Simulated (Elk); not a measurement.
# GaGe (F-43m) in Elk: further runs, part 3 of 3

Elk 11.2.3 (patched build).

## (4) Optical spectrum, revTPSS (atoms moved at random, drawn with an rms of 0.05 Å)

run.py reads:

```python
from ase.io import read
from ase.calculators.elk import ELK, ElkProfile

atoms = read("GaGe.cif")
params = {
    'tasks': [[0], [120], [121]],
    'xctype': [100, 212, 241],
    'ngridk': [6, 6, 6],
    'nxoapwlo': 1,
    'rgkmax': 8.5,
    'gmaxvr': 14.0,
    'lmaxapw': 9,
    'lmaxo': 8,
    'nrmtscf': 1.5,
    'nempty': 20,
    'epsengy': 1e-05,
    'maxscl': 80,
    'stype': 3,
    'swidth': 0.003674932,
    'mixtype': 1,
    'beta0': 0.15,
    'metagga': True,
    'wplot': [[200, 100, 0], [0.0, 1.0]],
    'optcomp': [[1, 1], [2, 2], [3, 3]],
}
atoms.calc = ELK(profile=ElkProfile(command="elk", sppath="./"), directory=".", **params)
print("energy (eV)", atoms.get_potential_energy())
print("Fermi level (eV)", atoms.calc.get_fermi_level())
```

GaGe.cif reads:

```cif
data_GaGe
_cell_length_a 4.09817029
_cell_length_b 4.09817029
_cell_length_c 4.09817029
_cell_angle_alpha 60.00000000
_cell_angle_beta 60.00000000
_cell_angle_gamma 60.00000000
_space_group_name_H-M_alt 'P1'
_space_group_name_Hall 'P 1'
_space_group_IT_number 1
loop_
_space_group_symop_operation_xyz
'x,y,z'
loop_
_atom_site_label
_atom_site_type_symbol
_atom_site_symmetry_multiplicity
_atom_site_Wyckoff_symbol
_atom_site_fract_x
_atom_site_fract_y
_atom_site_fract_z
_atom_site_occupancy
Ge1 Ge 1 a -0.0029520000 -0.0046040000 0.0110890000 1
Ga1 Ga 1 a 0.2398280000 0.2683380000 0.2467390000 1
```

Ge.in reads:

```
 'Ge'                                       : spsymb
 'germanium'                                : spname
  -32.0000                                  : spzn
   132414.6196                              : spmass
  0.353553E-06    2.1900    46.1060    500    : rminsp, rmt, rmaxsp, nrmt
  12                                        : nstsp
   1   0   1   2.00000  T                   : nsp, lsp, ksp, occsp, spcore
   2   0   1   2.00000  T
   2   1   1   2.00000  T
   2   1   2   4.00000  T
   3   0   1   2.00000  T
   3   1   1   2.00000  T
   3   1   2   4.00000  T
   3   2   2   4.00000  F
   3   2   3   6.00000  F
   4   0   1   2.00000  F
   4   1   1   1.00000  F
   4   1   2   1.00000  F
   1                                        : apword
    0.1500   0  F                           : apwe0, apwdm, apwve
   0                                        : nlx
   5                                        : nlorb
   0   2                                    : lorbl, lorbord
    0.1500   0  F                           : lorbe0, lorbdm, lorbve
    0.1500   1  F
   1   2                                    : lorbl, lorbord
    0.1500   0  F                           : lorbe0, lorbdm, lorbve
    0.1500   1  F
   2   2                                    : lorbl, lorbord
    0.1500   0  F                           : lorbe0, lorbdm, lorbve
    0.1500   1  F
   2   2                                    : lorbl, lorbord
    0.1500   0  F                           : lorbe0, lorbdm, lorbve
   -1.0759   0  T
   0   2                                    : lorbl, lorbord
    0.1500   0  F                           : lorbe0, lorbdm, lorbve
   -0.4380   0  T
```

Ga.in reads:

```
 'Ga'                                       : spsymb
 'gallium'                                  : spname
  -31.0000                                  : spzn
   127097.2539                              : spmass
  0.359211E-06    2.1900    55.5610    500    : rminsp, rmt, rmaxsp, nrmt
  11                                        : nstsp
   1   0   1   2.00000  T                   : nsp, lsp, ksp, occsp, spcore
   2   0   1   2.00000  T
   2   1   1   2.00000  T
   2   1   2   4.00000  T
   3   0   1   2.00000  T
   3   1   1   2.00000  T
   3   1   2   4.00000  T
   3   2   2   4.00000  F
   3   2   3   6.00000  F
   4   0   1   2.00000  F
   4   1   1   1.00000  F
   1                                        : apword
    0.1500   0  F                           : apwe0, apwdm, apwve
   0                                        : nlx
   4                                        : nlorb
   0   2                                    : lorbl, lorbord
    0.1500   0  F                           : lorbe0, lorbdm, lorbve
    0.1500   1  F
   1   2                                    : lorbl, lorbord
    0.1500   0  F                           : lorbe0, lorbdm, lorbve
    0.1500   1  F
   2   2                                    : lorbl, lorbord
    0.1500   0  F                           : lorbe0, lorbdm, lorbve
    0.1500   1  F
   2   2                                    : lorbl, lorbord
    0.1500   0  F                           : lorbe0, lorbdm, lorbve
   -0.7036   0  T
```

Potentials or basis: LAPW.

On the command line:

```sh
$ OMP_NUM_THREADS=4 python run.py
```

INFO.OUT:

```text
┌─────────────────────────┐
│ Elk code version 11.2.3 │
└─────────────────────────┘

All units are atomic (Hartree, Bohr, etc.)

┌─────────────────────────────────────────────────┐
│ Ground-state run starting from atomic densities │
└─────────────────────────────────────────────────┘

Lattice vectors :
   7.744419465       0.000000000       0.000000000
   3.872209733       6.706863994       0.000000000
   3.872209733       2.235621331       6.323292015

Reciprocal lattice vectors :
  0.8113177928     -0.4684145461     -0.3312191019
   0.000000000      0.9368290922     -0.3312191019
   0.000000000       0.000000000      0.9936573058

Unit cell volume      :    328.4366440
Brillouin zone volume :   0.7552452444

Muffin-tin inner radius fraction :   0.1000000000E-01

Nuclei treated as point charges

Species : 1 (Ge)
 parameters loaded from : Ge.in
 name : germanium
 nuclear charge    :   -32.00000000
 electronic charge :    32.00000000
 atomic mass :    132414.6196
 muffin-tin radius :    2.190000000
 number of radial points in muffin-tin :   1497
 inner part over the whole radius :   0.9937916514E-02
 number on inner part of muffin-tin    :    982
 approximate nuclear radius :   0.7637961215E-04
 number of mesh points to nuclear radius :    351
 atomic positions (lattice), magnetic fields (Cartesian) :
  1 :   0.00000000  0.00000000  0.00000000    0.00000000  0.00000000  0.00000000

Species : 2 (Ga)
 parameters loaded from : Ga.in
 name : gallium
 nuclear charge    :   -31.00000000
 electronic charge :    31.00000000
 atomic mass :    127097.2539
 muffin-tin radius :    2.190000000
 number of radial points in muffin-tin :   1497
 inner part over the whole radius :   0.9937916514E-02
 number on inner part of muffin-tin    :    982
 approximate nuclear radius :   0.7562051033E-04
 number of mesh points to nuclear radius :    350
[... 125 lines left out ...]
 Fermi                       :    -0.25804878939716
 sum of occupied eigenvalues :     -2367.0641508959
 electron kinetic            :      4171.8633624365
 core electron kinetic       :      3853.4181947299
 Coulomb                     :     -8075.9229118247
 Coulomb potential           :     -6257.4184200842
 nuclear-nuclear             :     -487.95852721322
 electron-nuclear            :     -8926.1741877453
 Madelung                    :     -4947.2137017826
 xc potential                :     -281.50909324821
 exchange                    :     -155.17347143532
 correlation                 :     -3.0969677216689
 electron entropic           :    -0.17168323429046E-02
 total energy                :     -4062.3317053775
[... 9 lines left out ...]
Charges :
 core                        :    36.00000000
 valence                     :    27.00000000
 interstitial                :    3.074567678
 muffin-tins (core leakage)
  species : 1 (Ge)
   atom 1                    :    29.64726310     (  0.2575967481E-02)
  species : 2 (Ga)
   atom 1                    :    30.27816922     (  0.7610445494E-03)
 total in muffin-tins        :    59.92543232
 total calculated charge     :    62.99636280
 total charge                :    63.00000000
 error                       :   0.3637198857E-02

RMS change in Kohn-Sham potential (target) :    2.148271194     (   1000000.000    )
Absolute change in total energy (target)   :    53.89734048     (  0.1000000000E-05)

[... 18 loops left out; their totals and residuals stand in TOTENERGY.OUT and RMSDVS.OUT ...]

┌──────────────────┐
│ Loop number : 21 │
└──────────────────┘

Energies :
 Fermi                       :     0.13859559376721
 sum of occupied eigenvalues :     -2323.4983891268
 electron kinetic            :      4136.4780395140
 core electron kinetic       :      3845.6414078971
 Coulomb                     :     -8024.0804938461
 Coulomb potential           :     -6259.9484944988
 nuclear-nuclear             :     -487.95852721322
 electron-nuclear            :     -8821.6680907784
 Madelung                    :     -4894.1062465967
 xc potential                :     -200.02793414198
 exchange                    :     -152.03758837735
 correlation                 :     -3.1091686270626
 electron entropic           :    -0.12865667948276E-02
 total energy                :     -4042.7504979033
[... 9 lines left out ...]
Charges :
 core                        :    36.00000000
 valence                     :    27.00000000
 interstitial                :    3.790880740
 muffin-tins (core leakage)
  species : 1 (Ge)
   atom 1                    :    29.99226400     (  0.1097631608E-02)
  species : 2 (Ga)
   atom 1                    :    29.21685526     (  0.2227895048E-02)
 total in muffin-tins        :    59.20911926
 total calculated charge     :    62.99670599
 total charge                :    63.00000000
 error                       :   0.3294007232E-02

RMS change in Kohn-Sham potential (target) :   0.4422638352E-03 (   1000000.000    )
Absolute change in total energy (target)   :   0.3087325240E-07 (  0.1000000000E-05)

Convergence targets achieved

┌──────────────────┐
│ Loop number : 22 │
└──────────────────┘

Energies :
 Fermi                       :     0.13859559833863
 sum of occupied eigenvalues :     -2323.4983902202
 electron kinetic            :      4136.4780380951
 core electron kinetic       :      3845.6414056693
 Coulomb                     :     -8024.0804937609
 Coulomb potential           :     -6259.9484940087
 nuclear-nuclear             :     -487.95852721322
 electron-nuclear            :     -8821.6680911166
 Madelung                    :     -4894.1062467565
 xc potential                :     -200.02793430658
 exchange                    :     -152.03758840264
 correlation                 :     -3.1091686278604
 electron entropic           :    -0.12865667602619E-02
 total energy                :     -4042.7504992630
[... 9 lines left out ...]
Charges :
 core                        :    36.00000000
 valence                     :    27.00000000
 interstitial                :    3.790880740
 muffin-tins (core leakage)
  species : 1 (Ge)
   atom 1                    :    29.99226390     (  0.1097631663E-02)
  species : 2 (Ga)
   atom 1                    :    29.21685536     (  0.2227894923E-02)
 total in muffin-tins        :    59.20911926
 total calculated charge     :    62.99670599
 total charge                :    63.00000000
 error                       :   0.3294007160E-02

┌──────────────────────────────┐
│ Self-consistent loop stopped │
└──────────────────────────────┘

Warning : core states of species 1 leak from the muffin-tin :   0.1097631663E-02

Warning : core states of species 2 leak from the muffin-tin :   0.2227894923E-02

Wrote STATE.OUT
```

elk.in:

```text
tasks
  0
  120
  121

xctype
  100 212 241

ngridk
  6 6 6

nxoapwlo
  1

rgkmax
  8.5

gmaxvr
  14.0

lmaxapw
  9

lmaxo
  8

nrmtscf
  1.5

nempty
  20

epsengy
  1e-05

maxscl
  80

stype
  3

swidth
  0.003674932

mixtype
  1

beta0
  0.15

metagga
  .true.

wplot
  200  100  0
  0.0  1.0

optcomp
  1  1
  2  2
  3  3

sppath
  './'

avec
  7.74441946514170 0.00000000000000 0.00000000000000
  3.87220973257085 6.70686399437541 0.00000000000000
  3.87220973257085 2.23562133145847 6.32329201455833

atoms
  2
  'Ge.in' : spfname
  1
  0.99704800000000 0.99539600000000 0.01108900000000 0.0 0.0 0.00000000000000
  'Ga.in' : spfname
  1
  0.23982800000000 0.26833800000000 0.24673900000000 0.0 0.0 0.00000000000000
```

Wall time 14 min (4 threads of Arm Neoverse N1, shared host); peak memory 0.33 GiB.

Results:

```yaml
Free_energy: -110008.8453 eV
Band_gap_on_the_k_mesh: none (metal or under the smearing width)
Density_of_states_at_the_Fermi_level: 1.09 states/eV per cell
```

Dielectric function (mean over the directions given):
```csv
energy (eV),real part,imaginary part
0.27,43.37,91.03
0.82,-2.77,10.96
1.50,10.54,16.36
2.18,4.25,3.92
2.86,15.90,4.91
3.54,-5.16,57.14
4.22,-6.19,5.36
4.90,-1.80,4.23
5.58,-0.18,5.31
6.26,-4.20,6.94
6.94,-3.82,3.40
7.62,-2.70,1.80
8.30,-1.83,0.57
8.98,-0.71,0.84
9.66,-0.48,1.02
10.34,-0.53,0.72
11.02,-0.61,0.57
11.70,-0.29,0.49
12.38,-0.02,0.30
13.06,0.15,0.28
13.74,0.08,0.46
14.42,0.13,0.24
15.10,0.26,0.17
15.78,0.31,0.18
16.46,0.48,0.14
17.14,0.47,0.13
17.82,0.56,0.13
18.50,0.61,0.21
19.18,0.56,0.21
19.86,0.60,0.16
```

Caveat: this program builds an approximate local potential for meta-GGAs, so gaps lie well below those of generalised Kohn-Sham codes, and volumes and moduli can be off by 1 to 2 % and 10 %; the basis isn't converged for spectra; spectra need much finer meshes, so this one isn't converged; independent-particle spectra lack excitons; the intraband (Drude) part of a metal's response may be missing; some core charge leaks from the spheres.
